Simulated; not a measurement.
# RuS2 (Laurite): from the listed structure to its properties, part 3 of 3

This session takes RuS2 (Laurite) and sets out to find the equilibrium cell.

DFT PBE, scalar-relativistic, plane waves, PAW.

## Step 4: Second relaxation

The input, input.yaml:

```yaml
crystal:
  lattice:
    - [5.6489334214, 0.0, 0.0]
    - [0.0, 5.6489334214, 0.0]
    - [0.0, 0.0, 5.6489334214]
  atoms:
    - { symbol: Ru, position: [0.0, 0.0, 0.0] }
    - { symbol: Ru, position: [0.5, 0.0, 0.5] }
    - { symbol: Ru, position: [0.5, 0.5, 0.0] }
    - { symbol: Ru, position: [0.0, 0.5, 0.5] }
    - { symbol: S, position: [0.3866667084, 0.3866667084, 0.3866667084] }
    - { symbol: S, position: [0.1133332916, 0.6133332916, 0.8866667084] }
    - { symbol: S, position: [0.8866667084, 0.1133332916, 0.6133332916] }
    - { symbol: S, position: [0.6133332916, 0.8866667084, 0.1133332916] }
    - { symbol: S, position: [0.6133332916, 0.6133332916, 0.6133332916] }
    - { symbol: S, position: [0.8866667084, 0.3866667084, 0.1133332916] }
    - { symbol: S, position: [0.1133332916, 0.8866667084, 0.3866667084] }
    - { symbol: S, position: [0.3866667084, 0.1133332916, 0.8866667084] }
basis:
  ecutwfc: 420
kpoints:
  mp_grid: { grid: [6, 6, 6] }
hamiltonian:
  xc: pbe
scf:
  occupations: { method: gaussian, width: 0.02 }
output:
  forces: true
  stress: true
  eigenvalues: true
relax:
  adjacent_minimum: "off"
  f_tol: 0.005
  max_steps: 80
  cell: { stress_tol: 0.05 }
```

On the command line:

```sh
dft run input.yaml --threads 8 --pin off --max-ram 22528MiB --backend cpu --events-out ev --progress --plain --runs-dir out
```

What it wrote:

```text
Warning: RAYON_NUM_THREADS=8 ignored (pool sized by the plan → 8); use --threads N
Engine: dft, x86_64-unknown-linux-gnu
Pseudopotentials: kind: paw
Pseudopotential: Ru, paw, valence charge 16, recommended cutoff 420 eV (normal), Ru.paw
Pseudopotential: S, paw, valence charge 6, recommended cutoff 420 eV (normal), S.paw
Functional definition: PBE
  parameter kappa = 0.804
  parameter beta = 0.06672455060314922
  exchange = pbe_x(kappa = kappa, mu = beta*pi^2/3)
  correlation = pbe_c(beta = beta)
Crystal: 12 atoms, lattice volume = 180.260 Å³
Basis set: ecut = 420 eV, 3575 PW (Γ), exchange–correlation on 80×80×80 points (8 copies of the dense FFT grid, shifted against one another)
Bands: 68, of which v1, the nominal top of the filled ones, is band 56 counted from 1 (55 counted from 0)
Symmetry: 24 space group operations
Space group: Pa-3 (ITA 205), of the structure as read, at distance tolerance 5.6e-5 Å
k-points: 24 of 216
Non-local potential: Ru, projectors of the file, l = 0: 3, l = 1: 2, l = 2: 2, l = 3: 1
Non-local potential: S, projectors of the file, l = 0: 2, l = 1: 2, l = 2: 2
PAW form: soft (Blöchl's): semilocal exchange-correlation on the pseudo side does not see the compensation charge
PAW one-centre angular grid: Ru, 590 points (default); XC on 64 Gauss nodes
PAW one-centre angular grid: S, 110 points (default); XC on 64 Gauss nodes
Initial density: superposition of atomic densities (neutral atoms: chi_scale 0, normalization atom), corrected by the library's trained network
Initial wavefunctions: pseudopotential atomic-orbital guess
Functional: x = pbe(κ = 0.804, μ = 0.2195149727645171), c = pbe(β = 0.06672455060314922)
SCF iter   1: F=—  HF=-30738.008665 eV  |F-HF|=—  |Δ(HF+E_count)|=         —  Δρ=2.45e-3  dr2=1.02e-2  ethr=1.77e-3  ⟨swp⟩=6.4  Hψ=6174  notcnv=0
preconditioner: auto → Resta (q_TF=auto, 2.520 Å⁻¹)  ε∞=10.3  [insulator: Δε(μ)=0.617 eV  Ē_g=8.098 eV  σ=0.020 eV  W_gap=1.00  n_scr=56 (ndim 8)  ℏωp=24.7 eV  f_vac=0.000  D(μ)=0.00/eV (n_scr^D=0)  ε∞_Penn≈10.3]
SCF iter   2: F=—  HF=-30738.008672 eV  |F-HF|=—  |Δ(HF+E_count)|=   7.11e-6  Δρ=1.23e-3  dr2=1.69e-3  ethr=9.15e-6  ⟨swp⟩=2.2  Hψ=3331  notcnv=0  defer=59
SCF iter   3: F=—  HF=-30738.009585 eV  |F-HF|=—  |Δ(HF+E_count)|=   9.12e-4  Δρ=2.33e-4  dr2=7.92e-5  ethr=1.51e-6  ⟨swp⟩=2.0  Hψ=2200  notcnv=0  defer=59
SCF iter   4: F=—  HF=-30738.008703 eV  |F-HF|=—  |Δ(HF+E_count)|=   8.81e-4  Δρ=6.60e-5  dr2=6.94e-6  ethr=7.07e-8  ⟨swp⟩=2.4  Hψ=2401  notcnv=0  defer=59
iter 5 did not close the SCF: its close was put off for the readings that it lacked (scf_convergence_deferred on its scf_iter line)
SCF iter   5: F=-30738.008704 eV  HF=-30738.008704 eV  |F-HF|=7.20e-10  |Δ(HF+E_count)|=   1.17e-6  Δρ=7.61e-6  dr2=8.51e-8  ethr=6.20e-9  ⟨swp⟩=2.0  Hψ=2341  notcnv=0  defer=59
SCF iter   6: F=-30738.008704 eV  HF=-30738.008704 eV  |F-HF|=6.84e-10  |Δ(HF+E_count)|=   3.47e-8  Δρ=1.34e-6  dr2=1.59e-9  ethr=7.60e-11  ⟨swp⟩=5.9  Hψ=7130  notcnv=0
SCF 1 converged in 6 iterations: F = -30738.008704 eV  dr2 = 1.59e-9
relax step   1: F+E_penalty+E_count = -30738.00870430 eV  Δ(F+E_penalty+E_count) = +0.000e0 eV  max|allowed force component| = 3.212e-4 eV/Å  Δτ_max = 0.0000 Å  P = -0.000 GPa  Ω = 180.260 Å³  (6 SCF iters, dr2 threshold 1.00e-7 eV, accepted)
Initial density: handed on by an earlier stage of this run
Initial wavefunctions: pseudopotential atomic-orbital guess (no wavefunctions were taken with the density)
iter 1 solved again at ethr=2.54e-7 eV; its pass at ethr=3.10e-3 eV (dr2=2.84e-4 eV) is discarded
SCF iter   1: F=—  HF=-30738.009620 eV  |F-HF|=—  |Δ(HF+E_count)|=         —  Δρ=2.41e-6  dr2=1.04e-8  ethr=2.54e-7  ⟨swp⟩=3.0  Hψ=10944  notcnv=0
eigensolver tolerance schedule: the retry pair's looser diagonalisation over-reported the residual by 27244.72 of it (diagonalisation noise at an unbounded share of the residual, at the tolerance the schedule requests for it); recorded, not acted on — ethr = c·dr2/N_el stays at c = 1.0e-1
preconditioner: auto → Resta (q_TF=auto, 2.520 Å⁻¹)  ε∞=10.3  [insulator: Δε(μ)=0.592 eV  Ē_g=8.101 eV  σ=0.020 eV  W_gap=1.00  n_scr=56 (ndim 8)  ℏωp=24.7 eV  f_vac=0.000  D(μ)=0.00/eV (n_scr^D=0)  ε∞_Penn≈10.3]
SCF iter   2: F=—  HF=-30738.008704 eV  |F-HF|=—  |Δ(HF+E_count)|=   9.16e-4  Δρ=1.49e-6  dr2=3.66e-9  ethr=9.31e-12  ⟨swp⟩=3.1  Hψ=3734  notcnv=0
SCF iter   3: F=—  HF=-30738.008704 eV  |F-HF|=—  |Δ(HF+E_count)|=  7.64e-11  Δρ=9.59e-7  dr2=1.35e-9  ethr=3.27e-12  ⟨swp⟩=1.0  Hψ=1632  notcnv=0
iter 4 did not close the SCF: its close was put off for the readings that it lacked (scf_convergence_deferred on its scf_iter line)
SCF iter   4: F=-30738.008704 eV  HF=-30738.008704 eV  |F-HF|=1.09e-11  |Δ(HF+E_count)|=  2.07e-10  Δρ=1.45e-7  dr2=4.25e-11  ethr=1.21e-12  ⟨swp⟩=2.0  Hψ=2339  notcnv=0
iter 5 did not close the SCF: its close was put off for the readings that it lacked (scf_convergence_deferred on its scf_iter line)
SCF iter   5: F=-30738.008704 eV  HF=-30738.008704 eV  |F-HF|=2.91e-11  |Δ(HF+E_count)|=  2.18e-11  Δρ=1.09e-7  dr2=2.62e-11  ethr=1.00e-12  ⟨swp⟩=1.0  Hψ=1632  notcnv=0
iter 6 did not close the SCF: its close was put off for the readings that it lacked (scf_convergence_deferred on its scf_iter line)
SCF iter   6: F=-30738.008704 eV  HF=-30738.008704 eV  |F-HF|=3.64e-12  |Δ(HF+E_count)|=  1.09e-11  Δρ=3.90e-8  dr2=3.11e-12  ethr=1.00e-12  ⟨swp⟩=1.0  Hψ=1632  notcnv=0
iter 7 did not close the SCF: its close was put off for the readings that it lacked (scf_convergence_deferred on its scf_iter line)
SCF iter   7: F=-30738.008704 eV  HF=-30738.008704 eV  |F-HF|=3.64e-12  |Δ(HF+E_count)|=    0.00e0  Δρ=2.18e-8  dr2=1.04e-12  ethr=1.00e-12  ⟨swp⟩=1.0  Hψ=1632  notcnv=0
SCF iter   8: F=-30738.008704 eV  HF=-30738.008704 eV  |F-HF|=3.64e-12  |Δ(HF+E_count)|=  7.28e-12  Δρ=1.03e-8  dr2=2.25e-13  ethr=1.00e-12  ⟨swp⟩=2.0  Hψ=3486  notcnv=0
SCF 2 converged in 8 iterations: F = -30738.008704 eV  dr2 = 2.25e-13
relax step   2: F+E_penalty+E_count = -30738.00870430 eV  Δ(F+E_penalty+E_count) = -4.511e-10 eV  max|allowed force component| = 3.237e-4 eV/Å  Δτ_max = 0.0000 Å  P = -0.000 GPa  Ω = 180.260 Å³  stress off target by 3.93e-4 GPa  SCF on the basis re-selected at this cell (its energy is not comparable with the rows above)  (8 SCF iters)
basis re-selected at this cell: Δ(F+E_penalty+E_count) = -4.511e-10 eV, ΔP = -0.000 GPa vs the last step (what re-selecting the basis moved, of the pressure what is left beyond the Pulay correction that the steps carried, after the strain that the cell walked since its last selection, with what the two solves' SCF thresholds leave and, on support functions, any second-order correction that the steps lacked; it is no measure of the basis error at this ecutwfc). This SCF's stress stands 3.93e-4 GPa from its target on what of the cell is left free (relax.cell.stress_tol is 5.00e-2 GPa) and its largest allowed force component is 3.24e-4 eV/Å (relax.f_tol is 5.00e-3 eV/Å): within both
SCF converged after 8 iterations
Free energy (F): -30738.008704 eV
Harris-Foulkes:  -30738.008704 eV  (|F-HF|=3.64e-12)
Internal energy: -30738.008704 eV  (E = F + TS)
E sigma→0 (E₀):  -30738.008704 eV
Fermi energy:    13.320065 eV
--- Per-component energies (eV) ---
  E_band       = -528.802916
  E_kinetic    = 2928.328370
  E_local      = -8225.778095  (includes V_loc(G=0)·N_el)
  E_nonlocal   = 1602.226197
  E_hartree    = 2879.974014
  E_xc         = -1543.979473
  E_vxc        = -1664.071370  (∫ρ·V_xc dr)
  E_paw        = -18647.602734  (= ΣΔE_a)
  E_vpaw       = -929.455313  (= ΣTr[D̂ρ^β])
  E_aug_tail   = -0.000701  (compensation charges beyond the density's cutoff)
  E_ewald      = -9731.176283
  E_smearing   = -0.000000  (= −TS)
  E_closure    = -0.000000  (closes the sum)
  Σ components = -30738.008704   (vs F -30738.008704, Δ=0.00e0)
--- Forces (eV/Å), atoms counted from 1 ---
  atom   1  Ru     0.00000000    -0.00000000     0.00000000
  atom   2  Ru     0.00000000    -0.00000000     0.00000000
  atom   3  Ru     0.00000000    -0.00000000     0.00000000
  atom   4  Ru     0.00000000    -0.00000000     0.00000000
  atom   5  S      0.00032372     0.00032372     0.00032372
  atom   6  S     -0.00032372    -0.00032372     0.00032372
  atom   7  S      0.00032372    -0.00032372    -0.00032372
  atom   8  S     -0.00032372     0.00032372    -0.00032372
  atom   9  S     -0.00032372    -0.00032372    -0.00032372
  atom  10  S      0.00032372     0.00032372    -0.00032372
  atom  11  S     -0.00032372     0.00032372     0.00032372
  atom  12  S      0.00032372    -0.00032372     0.00032372
  max |Σ_I F_I| component: 1.04e-17 eV/Å
--- Stress (GPa, compression-positive) ---
       -0.000393      -0.000000       0.000000
       -0.000000      -0.000393       0.000000
        0.000000       0.000000      -0.000393
  P = ⅓ Tr σ = -0.0004 GPa (-0.004 kbar)
--- Band table (eV; the first three rows and the last of 24) ---
  k-point 0: bands = ["-58.7897", "-58.7888", "-58.7888", "-58.7888", "-28.9205", "-28.9205", "-28.9205", "-28.9116", "-28.9116", "-28.9087", "-28.9087", "-28.9087", "-28.6931", "-28.6901", "-28.6901", "-28.6901", "-2.9705", "-1.4945", "-1.4945", "-1.4945", "1.1512", "1.1512", "1.1512", "2.1286", "6.3855", "6.3855", "6.3855", "7.9222", "7.9222", "7.9222", "8.1561", "8.1561", "8.1561", "8.5173", "8.6507", "8.6507", "8.7464", "8.7464", "9.0046", "9.0046", "9.0046", "10.6277", "10.6277", "10.6277", "11.4512", "11.4512", "11.4512", "12.2697", "12.2697", "12.4340", "12.4340", "12.4340", "12.4997", "12.4997", "12.4997", "12.8042", "13.6154", "15.5041", "15.5041", "15.5041", "15.5246", "15.5246", "15.5246", "17.7612", "17.7612", "17.7612", "18.0196", "18.0196"]
  k-point 1: bands = ["-58.7896", "-58.7888", "-58.7888", "-58.7888", "-28.9199", "-28.9198", "-28.9198", "-28.9122", "-28.9114", "-28.9092", "-28.9092", "-28.9088", "-28.6929", "-28.6903", "-28.6901", "-28.6901", "-2.8781", "-1.5897", "-1.4589", "-1.4563", "1.1044", "1.1380", "1.1492", "1.9704", "6.4128", "6.4345", "6.4789", "7.5370", "7.6169", "7.8598", "8.0004", "8.1868", "8.2677", "8.4608", "8.5429", "8.6518", "8.7028", "8.7619", "9.2400", "9.4376", "9.5309", "10.3018", "10.3158", "10.9636", "11.5490", "11.7176", "11.7998", "12.1060", "12.2846", "12.3043", "12.4392", "12.4456", "12.4627", "12.5017", "12.6350", "12.8389", "13.9400", "15.2916", "15.3590", "15.4551", "15.5213", "15.6292", "15.7357", "17.3617", "17.5408", "17.5996", "17.6148", "17.8764"]
  k-point 2: bands = ["-58.7895", "-58.7890", "-58.7888", "-58.7888", "-28.9184", "-28.9184", "-28.9182", "-28.9138", "-28.9108", "-28.9106", "-28.9106", "-28.9094", "-28.6924", "-28.6909", "-28.6902", "-28.6902", "-2.6183", "-1.8641", "-1.3821", "-1.3769", "1.0455", "1.0998", "1.1785", "1.6276", "6.4198", "6.4349", "6.5554", "7.0699", "7.2702", "7.7087", "8.2258", "8.2386", "8.3206", "8.3531", "8.4941", "8.7243", "8.7620", "9.0194", "9.6222", "9.6464", "9.8329", "10.0058", "10.4384", "10.8829", "11.7195", "11.8751", "11.9512", "12.1858", "12.2911", "12.2979", "12.3675", "12.4411", "12.5563", "12.7506", "12.8875", "12.9570", "14.6091", "14.9788", "15.3899", "15.5253", "15.5585", "15.7042", "15.9929", "16.3543", "16.9820", "17.1248", "17.3575", "17.5443"]
  k-point 23: bands = ["-58.7890", "-58.7890", "-58.7890", "-58.7890", "-28.9199", "-28.9199", "-28.9199", "-28.9199", "-28.9080", "-28.9080", "-28.9080", "-28.9080", "-28.6909", "-28.6909", "-28.6909", "-28.6909", "-1.4729", "-1.4729", "-1.4729", "-1.4729", "0.5540", "0.5540", "0.5540", "0.5540", "6.5428", "6.5428", "6.5428", "6.5428", "7.8159", "7.8159", "7.8159", "7.8159", "8.0685", "8.0685", "8.0685", "8.0685", "11.1276", "11.1276", "11.1276", "11.1276", "11.3135", "11.3135", "11.3135", "11.3135", "11.4255", "11.4255", "11.4255", "11.4255", "11.5197", "11.5197", "11.5197", "11.5197", "12.3575", "12.3575", "12.3575", "12.3575", "15.1954", "15.1954", "15.1954", "15.1954", "16.4859", "16.4859", "16.4859", "16.4859", "16.7094", "16.7094", "16.7094", "16.7094"]
--- Relaxed structure (1 steps of the walk, 1 accepted, 1 SCFs on fresh bases) ---
  F+E_penalty+E_count = -30738.00870430 eV   max|allowed force component| = 3.237e-4 eV/Å   (the final SCF, on the basis selected at the relaxed cell)
  cell:  # Å, volume = 180.2600 Å³
    - [5.6489334214, 0.0, 0.0]
    - [0.0, 5.6489334214, 0.0]
    - [0.0, 0.0, 5.6489334214]
  atoms:
    - { symbol: Ru, position: [0.0, 0.0, 0.0] }
    - { symbol: Ru, position: [0.5, 0.0, 0.5] }
    - { symbol: Ru, position: [0.5, 0.5, 0.0] }
    - { symbol: Ru, position: [0.0, 0.5, 0.5] }
    - { symbol: S, position: [0.38666670839999995, 0.38666670839999995, 0.38666670839999995] }
    - { symbol: S, position: [0.11333329159999998, 0.6133332916, 0.8866667084] }
    - { symbol: S, position: [0.8866667084, 0.11333329159999998, 0.6133332916] }
    - { symbol: S, position: [0.6133332916, 0.8866667084, 0.11333329159999998] }
    - { symbol: S, position: [0.6133332916, 0.6133332916, 0.6133332916] }
    - { symbol: S, position: [0.8866667084, 0.38666670839999995, 0.11333329159999998] }
    - { symbol: S, position: [0.11333329159999998, 0.8866667084, 0.38666670839999995] }
    - { symbol: S, position: [0.38666670839999995, 0.11333329159999998, 0.8866667084] }
```

It took 21 s on 8 threads of an x86-64 CPU, shared host; peak memory 0.97 GiB.

Relaxation path:

| step | E - E(step 1) (eV/cell) | largest force component (eV/Å) | pressure (GPa) | volume (Å³) |
| --- | --- | --- | --- | --- |
| 1 | 0.0000 | 0.0003 | 0.00 | 180.26 |
| 2 | 0.0000 | 0.0003 | 0.00 | 180.26 |

Step 1 is the start. Step 2 repeats the geometry before it on a plane-wave basis chosen anew for that cell, so its energy need not be comparable with the rows above.

|  | before | after | change |
| --- | --- | --- | --- |
| a (Å) | 5.649 | 5.649 | 0.0 % |
| b (Å) | 5.649 | 5.649 | 0.0 % |
| c (Å) | 5.649 | 5.649 | 0.0 % |
| volume (Å³/atom) | 15.02 | 15.02 | 0.0 % |
| shortest distance (Å) | 2.218 | 2.218 | 0.0 % |
| space group (0.01 Å) | Pa-3 | Pa-3 | same |

Forces and stress were held to the start's 24 operations: a distortion of lower symmetry was not tested.

## Step 5: Outcome

This closing draws on all 3 parts. Changes of volume or cell count from the first structure of part 1.

```
                                                               quantity                                                                      value
                                                           relaxed cell  a = 5.649 Å, b = 5.649 Å, c = 5.649 Å, α = 90.00°, β = 90.00°, γ = 90.00°
                                                   space group (0.01 Å)                                                             Pa-3 (No. 205)
                                                                 volume                                                              15.02 Å³/atom
formation energy (elements from runs with the same settings, not shown)                                                              -0.56 eV/atom
```

What this shows: Relaxation raised the volume by 2.1 %. PBE usually gives cells somewhat too large.
